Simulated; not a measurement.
# GeF+ (singlet): wave-function methods side by side at distance Ge1–F2 = 3.614 Å, cc-pVDZ

How much of the correlation energy of GeF+ (singlet) does each wave-function method recover here?

Program: an electronic-structure code, Gaussian basis. Level of theory: cc-pVDZ, core rule «outside noble gas», up to 15 orbitals frozen. These are calculated values, not measurements.

To be run: UHF; CCSD(T) on RHF; CCSD(T) on UHF; BCCD(T) on RHF; CISD; CCSDT(Q) on RHF; CCSDT(Q) on UHF; CASSCF and MRCISD+Q, 2 electrons in 2 orbitals; CASSCF and NEVPT2, 2 electrons in 2 orbitals; CASSCF and MRCISD+Q, 10 electrons in 8 orbitals; CASSCF and NEVPT4(SD), 10 electrons in 8 orbitals; CASSCF and NEVPT2, 10 electrons in 8 orbitals.

41 further runs of the same task are left out: 18 for a known fault of the program, 20 that didn't finish, 3 set aside as unsound or not needed.

## 1. The system

The geometry derives from a PBE0/def2-TZVP stationary point (not a proven minimum). One bond is set to the value named and the two fragments are kept rigid. No spin-orbit coupling is included. The filled d shell of Ge may be among the frozen orbitals whatever the setting's name suggests; the logs give the count.

2 atoms, charge 1, spin multiplicity 1.

Atoms are counted from 1 here; the program's logs count them from 0.

No contacts short enough for the rule that draws bonds.

In the tables R marks a restricted determinant and U an unrestricted one; 'pair' is the active space of 2 electrons in 2 orbitals; 'valence' is the active space of 10 electrons in 8 orbitals; energies count from the table's Hartree-Fock row.

## 2. UHF

in.yaml

```yaml
crystal:
  periodic: [false, false, false]
  atoms:
    - {symbol: Ge, position_ang: [0.000000, 0.000000, 0.000000]}
    - {symbol: F, position_ang: [0.000000, 0.000000, 3.614000]}
basis:
  gaussian: {orbitals: cc-pVDZ}
total_charge: 1
magnetization: {spin_polarized: true, initial_magnetization: 0}
hamiltonian: {xc: hf}
output: {orbitals: {seedname: orbitals}}
```

The run is started by

```
$ dft run in.yaml --threads 1 --pin off --events-out ev --progress --plain --max-ram 2393MiB
```

What it wrote:

```text
Functional definition: HF
  name "HF"
  cite "Fock, Z. Phys. 61, 126 (1930) doi:10.1007/BF01340294"
  parent pbe
  exchange = exact_x
  correlation = 0
459 factors; integrals over basis functions are off by at most 1.5e-4 eV
mean field evaluation 1: about -59151.9680 eV, gradient 5.4e1 eV
mean field evaluation 2: about -59151.9683 eV, gradient 5.4e1 eV
mean field evaluation 4: about -59153.4266 eV, gradient 4.9e1 eV
mean field evaluation 8: about -59162.9770 eV, gradient 8.1e0 eV
mean field evaluation 16: about -59163.2136 eV, gradient 2.1e-3 eV
mean field evaluation 32: about -59168.2475 eV, gradient 8.6e-1 eV
mean field evaluation 64: about -59168.3320 eV, gradient 1.3e-1 eV
mean field evaluation 96: about -59168.3348 eV, gradient 7.9e-1 eV
mean field evaluation 128: about -59168.1936 eV, gradient 2.7e0 eV
mean field evaluation 160: about -59168.3359 eV, gradient 1.3e-1 eV
mean field evaluation 192: about -59168.2481 eV, gradient 2.3e0 eV
mean field evaluation 224: about -59168.2154 eV, gradient 1.2e-1 eV
mean field evaluation 256: about -59168.1390 eV, gradient 7.6e0 eV
mean field evaluation 288: about -59160.6966 eV, gradient 7.8e0 eV
mean field evaluation 320: about -59168.3431 eV, gradient 7.8e-6 eV
mean field -59168.34305330 eV, -2174.3965014655 hartree, gradient 5.1e-7 eV, S^2 1.011306; 8 other end points of the search recorded, 0 dependent functions left out
reference -59168.34305330 eV, -2174.3965014655 hartree; 20, 20 occupied and 21, 21 virtual orbitals, 459 factors
Total energy: -59168.34305330 eV, -2174.3965014655 hartree
```

Run time: 4.2 s. Hardware: 1 thread of Intel Xeon Platinum 8259CL at 2.50GHz, shared host.

From the report: ⟨S²⟩ of the determinant 1.011 (pure singlet: 0.00). The determinant is far from a pure spin state, so its energy mixes those of several spin states (harmless only where they are near-degenerate, as at dissociation).

The unrestricted solution breaks the spin symmetry, so the restricted determinant is unstable here.

## 3. CCSD(T) on RHF

Changes to in.yaml since step 2:

```diff
@@ -8,4 +8,3 @@
 total_charge: 1
-magnetization: {spin_polarized: true, initial_magnetization: 0}
-hamiltonian: {xc: hf}
-output: {orbitals: {seedname: orbitals}}
+magnetization: {spin_polarized: false}
+correlation: {method: ccsd_t, electrons: outside_noble_gas}
```

Same command.

What it wrote (excerpt; [...] marks lines left out):

```text
Functional definition: HF
  name "HF"
  cite "Fock, Z. Phys. 61, 126 (1930) doi:10.1007/BF01340294"
  parent pbe
[...]
459 factors; integrals over basis functions are off by at most 1.5e-4 eV
[...]
mean field -59163.21363783 eV, -2174.2079989236 hartree, gradient 3.4e-6 eV, S^2 0.000000; 10 other end points of the search recorded, 0 dependent functions left out; unrestricted orbitals would lower it
[...]
determinant -59163.21363783 eV, -2174.2079989236 hartree, with singles and doubles -59172.13993894 eV, -2174.5360344389 hartree
determinant -59162.45840668 eV, -2174.1802446907 hartree, with singles and doubles -59171.43755903 eV, -2174.5102224533 hartree
determinant -59153.94909884 eV, -2173.8675333955 hartree, with no singles and doubles
determinant -59163.21363783 eV, -2174.2079989236 hartree, with singles and doubles -59172.93089808 eV, -2174.5651016512 hartree
determinant -59162.45840668 eV, -2174.1802446907 hartree, with singles and doubles -59172.84307163 eV, -2174.5618740886 hartree
[...]
unrestricted determinant -59168.34305330 eV, -2174.3965014655 hartree, S^2 1.0113
15 core orbitals not correlated: weight in the atoms' cores, before any rotation towards them, 1.000 or more for the frozen orbitals, at most 0.000 for the correlated occupied ones
reference -59163.21363783 eV, -2174.2079989236 hartree; 5, 5 occupied and 21, 21 virtual orbitals, 459 factors
second order -9.01698793 eV of doubles, -0.00000000 eV of singles
cycle   1  -7.50023238 eV  change    -1.2e0 eV  update   1.3e-1
[...]
cycle  19  -9.71725794 eV  change    2.0e-6 eV  update   1.2e-6
perturbative correction -1.32890033 eV, -0.0488361864 hartree
WARN: these amplitudes may be one of several solutions (largest doubles amplitude 0.74, level shift 9.88 eV)
Total energy: -59174.25979610 eV, -2174.6139377528 hartree
```

Run time: 12 s. Hardware: 1 thread of Intel Xeon Platinum 8259CL at 2.50GHz, shared host.

From the report: correlation -11.0462 eV; T1 0.090; largest double amplitude 0.74. The report flags that the cluster equations may have other roots.

## 4. CCSD(T) on UHF

Changes to in.yaml since step 3:

```diff
@@ -8,3 +8,3 @@
 total_charge: 1
-magnetization: {spin_polarized: false}
+magnetization: {spin_polarized: true, initial_magnetization: 0}
 correlation: {method: ccsd_t, electrons: outside_noble_gas}
```

Launched as before.

What it wrote (excerpt; [...] marks lines left out):

```text
Functional definition: HF
  name "HF"
  cite "Fock, Z. Phys. 61, 126 (1930) doi:10.1007/BF01340294"
  parent pbe
[...]
459 factors; integrals over basis functions are off by at most 1.5e-4 eV
[...]
mean field -59168.34305330 eV, -2174.3965014655 hartree, gradient 4.6e-8 eV, S^2 1.011306; 25 other end points of the search recorded, 0 dependent functions left out
determinant -59168.34305330 eV, -2174.3965014655 hartree, with singles and doubles -59173.75637938 eV, -2174.5954375296 hartree
determinant -59168.33609378 eV, -2174.3962457079 hartree, with singles and doubles -59173.74921454 eV, -2174.5951742264 hartree
determinant -59168.28326354 eV, -2174.3943042323 hartree, with singles and doubles -59173.69519413 eV, -2174.5931890132 hartree
determinant -59168.24496789 eV, -2174.3928968930 hartree, with singles and doubles -59173.65637484 eV, -2174.5917624306 hartree
[...]
determinant -59168.33609378 eV, -2174.3962457079 hartree, with singles and doubles -59173.74954715 eV, -2174.5951864498 hartree
determinant -59168.28326354 eV, -2174.3943042323 hartree, with singles and doubles -59173.69538058 eV, -2174.5931958649 hartree
determinant -59168.24496789 eV, -2174.3928968930 hartree, with singles and doubles -59173.65708321 eV, -2174.5917884624 hartree
determinant -59168.21555403 eV, -2174.3918159536 hartree, with singles and doubles -59173.62165736 eV, -2174.5904865868 hartree
15 core orbitals not correlated: weight in the atoms' cores, before any rotation towards them, 1.000 or more for the frozen orbitals, at most 0.000 for the correlated occupied ones
reference -59168.34305330 eV, -2174.3965014655 hartree; 5, 5 occupied and 21, 21 virtual orbitals, 459 factors
second order -4.69726981 eV of doubles, -0.00000000 eV of singles
cycle   1  -5.41375598 eV  change    3.4e-6 eV  update   3.2e-6
perturbative correction -0.03813769 eV, -0.0014015343 hartree
Total energy: -59173.79494697 eV, -2174.5968548624 hartree
```

Wall time 22 s (1 thread of Intel Xeon Platinum 8259CL at 2.50GHz, shared host).

From the report: ⟨S²⟩ of the determinant 1.011 (pure singlet: 0.00); correlation -5.4519 eV; T1 0.007; largest double amplitude 0.10. The determinant is far from a pure spin state, so its energy mixes those of several spin states (harmless only where they are near-degenerate, as at dissociation).

## 5. BCCD(T) on RHF

Changes to in.yaml since step 4:

```diff
@@ -8,3 +8,3 @@
 total_charge: 1
-magnetization: {spin_polarized: true, initial_magnetization: 0}
-correlation: {method: ccsd_t, electrons: outside_noble_gas}
+magnetization: {spin_polarized: false}
+correlation: {method: bccd_t, electrons: outside_noble_gas}
```

The command is unchanged.

What it wrote (excerpt; [...] marks lines left out):

```text
Functional definition: HF
  name "HF"
  cite "Fock, Z. Phys. 61, 126 (1930) doi:10.1007/BF01340294"
  parent pbe
[...]
459 factors; integrals over basis functions are off by at most 1.5e-4 eV
[...]
mean field -59163.21363783 eV, -2174.2079989236 hartree, gradient 3.4e-6 eV, S^2 0.000000; 10 other end points of the search recorded, 0 dependent functions left out; unrestricted orbitals would lower it
[...]
determinant -59163.21363783 eV, -2174.2079989236 hartree, with singles and doubles -59172.13993894 eV, -2174.5360344389 hartree
determinant -59162.45840668 eV, -2174.1802446907 hartree, with singles and doubles -59171.43755903 eV, -2174.5102224533 hartree
determinant -59153.94909884 eV, -2173.8675333955 hartree, with no singles and doubles
determinant -59163.21363783 eV, -2174.2079989236 hartree, with singles and doubles -59172.93089808 eV, -2174.5651016512 hartree
determinant -59162.45840668 eV, -2174.1802446907 hartree, with singles and doubles -59172.84307163 eV, -2174.5618740886 hartree
[...]
unrestricted determinant -59168.34305330 eV, -2174.3965014655 hartree, S^2 1.0113
15 core orbitals not correlated: weight in the atoms' cores, before any rotation towards them, 1.000 or more for the frozen orbitals, at most 0.000 for the correlated occupied ones
reference -59163.21363783 eV, -2174.2079989236 hartree; 5, 5 occupied and 21, 21 virtual orbitals, 459 factors
second order -9.01698793 eV of doubles, -0.00000000 eV of singles
cycle   1  -9.52018515 eV  change    2.0e-1 eV  update   2.2e-1
[...]
cycle  17  -9.72609374 eV  change    5.7e-6 eV  update   5.7e-7
perturbative correction -0.94928419 eV, -0.0348855505 hartree
WARN: these amplitudes may be one of several solutions (largest doubles amplitude 0.69, level shift 9.88 eV)
Total energy: -59173.88901575 eV, -2174.6003118264 hartree
```

It took 13 s on 1 thread of Intel Xeon Platinum 8259CL at 2.50GHz, shared host.

From the report: correlation -10.6754 eV; largest double amplitude 0.69. The report flags that the cluster equations may have other roots.

## 6. CISD

Changes to in.yaml since step 5:

```diff
@@ -8,3 +8,2 @@
 total_charge: 1
-magnetization: {spin_polarized: false}
-correlation: {method: bccd_t, electrons: outside_noble_gas}
+correlation: {active_space: {ras: {orbitals: [5, 0, 21], electrons: 10, max_holes: 2, max_particles: 2}, fixed_orbitals: true}}
```

Launched as before.

What it wrote (excerpt; [...] marks lines left out):

```text
Functional definition: HF
  name "HF"
  cite "Fock, Z. Phys. 61, 126 (1930) doi:10.1007/BF01340294"
  parent pbe
[...]
459 factors; integrals over basis functions are off by at most 1.5e-4 eV
[...]
mean field -59163.21363783 eV, -2174.2079989236 hartree, gradient 3.4e-6 eV, S^2 0.000000; 10 other end points of the search recorded, 0 dependent functions left out
reference -59163.21363783 eV, -2174.2079989236 hartree; 20, 20 occupied and 21, 21 virtual orbitals, 459 factors
state -59171.57903333 eV, -2174.5154215381 hartree
Total energy: -59171.57903333 eV, -2174.5154215381 hartree
```

Run time: 2.7 s. Hardware: 1 thread of Intel Xeon Platinum 8259CL at 2.50GHz, shared host.

From the report: 4,140 determinants.

## 7. CCSDT(Q) on RHF

Changes to in.yaml since step 6:

```diff
@@ -8,2 +8,3 @@
 total_charge: 1
-correlation: {active_space: {ras: {orbitals: [5, 0, 21], electrons: 10, max_holes: 2, max_particles: 2}, fixed_orbitals: true}}
+magnetization: {spin_polarized: false}
+correlation: {method: ccsdt_q, electrons: outside_noble_gas}
```

Same command.

What it wrote (excerpt; [...] marks lines left out):

```text
Functional definition: HF
  name "HF"
  cite "Fock, Z. Phys. 61, 126 (1930) doi:10.1007/BF01340294"
  parent pbe
[...]
692 factors; integrals over basis functions are off by at most 1.3e-7 eV
[...]
mean field -59163.21363820 eV, -2174.2079989374 hartree, gradient 3.4e-6 eV, S^2 0.000000; 11 other end points of the search recorded, 0 dependent functions left out; unrestricted orbitals would lower it
[...]
determinant -59163.21363820 eV, -2174.2079989374 hartree, with singles and doubles -59172.13994713 eV, -2174.5360347399 hartree
determinant -59162.45840837 eV, -2174.1802447531 hartree, with singles and doubles -59171.43756903 eV, -2174.5102228208 hartree
determinant -59153.94911698 eV, -2173.8675340620 hartree, with no singles and doubles
determinant -59163.21363820 eV, -2174.2079989374 hartree, with singles and doubles -59172.93090591 eV, -2174.5651019392 hartree
determinant -59162.45840837 eV, -2174.1802447531 hartree, with singles and doubles -59172.84309900 eV, -2174.5618750946 hartree
[...]
unrestricted determinant -59168.34306013 eV, -2174.3965017163 hartree, S^2 1.0113
15 core orbitals not correlated: weight in the atoms' cores, before any rotation towards them, 1.000 or more for the frozen orbitals, at most 0.000 for the correlated occupied ones
reference -59163.21363820 eV, -2174.2079989374 hartree; 5, 5 occupied and 21, 21 virtual orbitals, 692 factors
second order -9.01700885 eV of doubles, -0.00000000 eV of singles
cycle   1  -7.50024110 eV  change    -1.2e0 eV  update   1.3e-1
[...]
cycle  37  -10.47757693 eV  change    2.9e-9 eV  update   4.1e-8
perturbative correction -0.08738679 eV, -0.0032114053 hartree
WARN: these amplitudes may be one of several solutions (largest doubles amplitude 0.90, level shift 9.88 eV)
Total energy: -59173.77860192 eV, -2174.5962541930 hartree
```

Run time: 18 s. Hardware: 1 thread of Intel Xeon Platinum 8259CL at 2.50GHz, shared host.

From the report: correlation -10.5650 eV; T1 0.102; largest double amplitude 0.90. The report flags that the cluster equations may have other roots.

## 8. CCSDT(Q) on UHF

Changes to in.yaml since step 7:

```diff
@@ -8,3 +8,3 @@
 total_charge: 1
-magnetization: {spin_polarized: false}
+magnetization: {spin_polarized: true, initial_magnetization: 0}
 correlation: {method: ccsdt_q, electrons: outside_noble_gas}
```

The command is unchanged.

What it wrote (excerpt; [...] marks lines left out):

```text
Functional definition: HF
  name "HF"
  cite "Fock, Z. Phys. 61, 126 (1930) doi:10.1007/BF01340294"
  parent pbe
[...]
692 factors; integrals over basis functions are off by at most 1.3e-7 eV
[...]
mean field -59168.34306013 eV, -2174.3965017163 hartree, gradient 8.4e-9 eV, S^2 1.011306; 28 other end points of the search recorded, 0 dependent functions left out
determinant -59168.34306013 eV, -2174.3965017163 hartree, with singles and doubles -59173.75639546 eV, -2174.5954381205 hartree
determinant -59168.33610229 eV, -2174.3962460204 hartree, with singles and doubles -59173.74923230 eV, -2174.5951748792 hartree
determinant -59168.28326752 eV, -2174.3943043787 hartree, with singles and doubles -59173.69520731 eV, -2174.5931894974 hartree
determinant -59168.24496923 eV, -2174.3928969423 hartree, with singles and doubles -59173.65638502 eV, -2174.5917628045 hartree
[...]
determinant -59168.28326752 eV, -2174.3943043787 hartree, with singles and doubles -59173.69539356 eV, -2174.5931963422 hartree
determinant -59168.24496923 eV, -2174.3928969423 hartree, with singles and doubles -59173.65709334 eV, -2174.5917888349 hartree
determinant -59168.21556440 eV, -2174.3918163348 hartree, with singles and doubles -59173.62167634 eV, -2174.5904872840 hartree
15 core orbitals not correlated: weight in the atoms' cores, before any rotation towards them, 1.000 or more for the frozen orbitals, at most 0.000 for the correlated occupied ones
reference -59168.34306013 eV, -2174.3965017163 hartree; 5, 5 occupied and 21, 21 virtual orbitals, 692 factors
second order -4.69728399 eV of doubles, -0.00000000 eV of singles
cycle   1  -5.20233053 eV  change   -5.1e-1 eV  update   5.7e-2
[...]
cycle 161  -5.46219058 eV  change    3.8e-8 eV  update   9.5e-7
perturbative correction -0.00459153 eV, -0.0001687355 hartree
Total energy: -59173.80984224 eV, -2174.5974022532 hartree
```

Wall time 54 s (1 thread of Intel Xeon Platinum 8259CL at 2.50GHz, shared host).

From the report: ⟨S²⟩ of the determinant 1.011 (pure singlet: 0.00); correlation -5.4668 eV; T1 0.008; largest double amplitude 0.10. The determinant is far from a pure spin state, so its energy mixes those of several spin states (harmless only where they are near-degenerate, as at dissociation).

## 9. CASSCF and MRCISD+Q, 2 electrons in 2 orbitals

Changes to in.yaml since step 8:

```diff
@@ -8,3 +8,2 @@
 total_charge: 1
-magnetization: {spin_polarized: true, initial_magnetization: 0}
-correlation: {method: ccsdt_q, electrons: outside_noble_gas}
+correlation: {method: fic_mrcisd_q, electrons: outside_noble_gas, active_space: {window: {electrons: 2, orbitals: 2}}}
```

Launched as before.

What it wrote (excerpt; [...] marks lines left out):

```text
Functional definition: HF
  name "HF"
  cite "Fock, Z. Phys. 61, 126 (1930) doi:10.1007/BF01340294"
  parent pbe
[...]
459 factors; integrals over basis functions are off by at most 1.5e-4 eV
[...]
mean field -59163.21363783 eV, -2174.2079989236 hartree, gradient 3.4e-6 eV, S^2 0.000000; 10 other end points of the search recorded, 0 dependent functions left out; unrestricted orbitals would lower it
reference -59163.21363783 eV, -2174.2079989236 hartree; 20, 20 occupied and 21, 21 virtual orbitals, 459 factors
state -59168.15540089 eV, -2174.3896053667 hartree
contracted CI cycle   1: correlation 0.00000000 eV, 0.0000000000 hartree, residual 2.69e1 eV
contracted CI cycle   2: correlation -5.21416864 eV, -0.1916171632 hartree, residual 2.43e0 eV
contracted CI cycle   3: correlation -5.29461464 eV, -0.1945734991 hartree, residual 5.55e-1 eV
contracted CI cycle   4: correlation -5.29841137 eV, -0.1947130266 hartree, residual 1.37e-1 eV
contracted CI cycle   5: correlation -5.29869499 eV, -0.1947234494 hartree, residual 4.25e-2 eV
contracted CI cycle   6: correlation -5.29872140 eV, -0.1947244199 hartree, residual 1.64e-2 eV
contracted CI cycle   7: correlation -5.29872917 eV, -0.1947247053 hartree, residual 1.37e-2 eV
contracted CI cycle   8: correlation -5.29873480 eV, -0.1947249123 hartree, residual 1.02e-2 eV
contracted CI cycle   9: correlation -5.29873658 eV, -0.1947249778 hartree, residual 3.64e-3 eV
contracted CI cycle  10: correlation -5.29873679 eV, -0.1947249853 hartree, residual 1.42e-3 eV
state -59168.15540089 eV, -2174.3896053667 hartree; corrected -59173.80938633 eV, -2174.5973854992 hartree
Total energy: -59173.80938633 eV, -2174.5973854992 hartree
```

It took 10 s on 1 thread of Intel Xeon Platinum 8259CL at 2.50GHz, shared host.

From the report: 4 determinants; active occupations 1.03, 0.97.

## 10. CASSCF and NEVPT2, 2 electrons in 2 orbitals

Changes to in.yaml since step 9:

```diff
@@ -8,2 +8,2 @@
 total_charge: 1
-correlation: {method: fic_mrcisd_q, electrons: outside_noble_gas, active_space: {window: {electrons: 2, orbitals: 2}}}
+correlation: {method: sc_nevpt2, electrons: outside_noble_gas, active_space: {window: {electrons: 2, orbitals: 2}}}
```

The command is unchanged.

What it wrote (excerpt; [...] marks lines left out):

```text
Functional definition: HF
  name "HF"
  cite "Fock, Z. Phys. 61, 126 (1930) doi:10.1007/BF01340294"
  parent pbe
[...]
459 factors; integrals over basis functions are off by at most 1.5e-4 eV
[...]
mean field -59163.21363783 eV, -2174.2079989236 hartree, gradient 3.4e-6 eV, S^2 0.000000; 10 other end points of the search recorded, 0 dependent functions left out; unrestricted orbitals would lower it
reference -59163.21363783 eV, -2174.2079989236 hartree; 20, 20 occupied and 21, 21 virtual orbitals, 459 factors
state -59168.15540089 eV, -2174.3896053667 hartree
state -59168.15540089 eV, -2174.3896053667 hartree; corrected -59173.06560827 eV, -2174.5700521595 hartree
Total energy: -59173.06560827 eV, -2174.5700521595 hartree
```

Wall time 9.5 s (1 thread of Intel Xeon Platinum 8259CL at 2.50GHz, shared host).

From the report: 4 determinants; active occupations 1.03, 0.97.

(Part 1 of 2 ends here.)
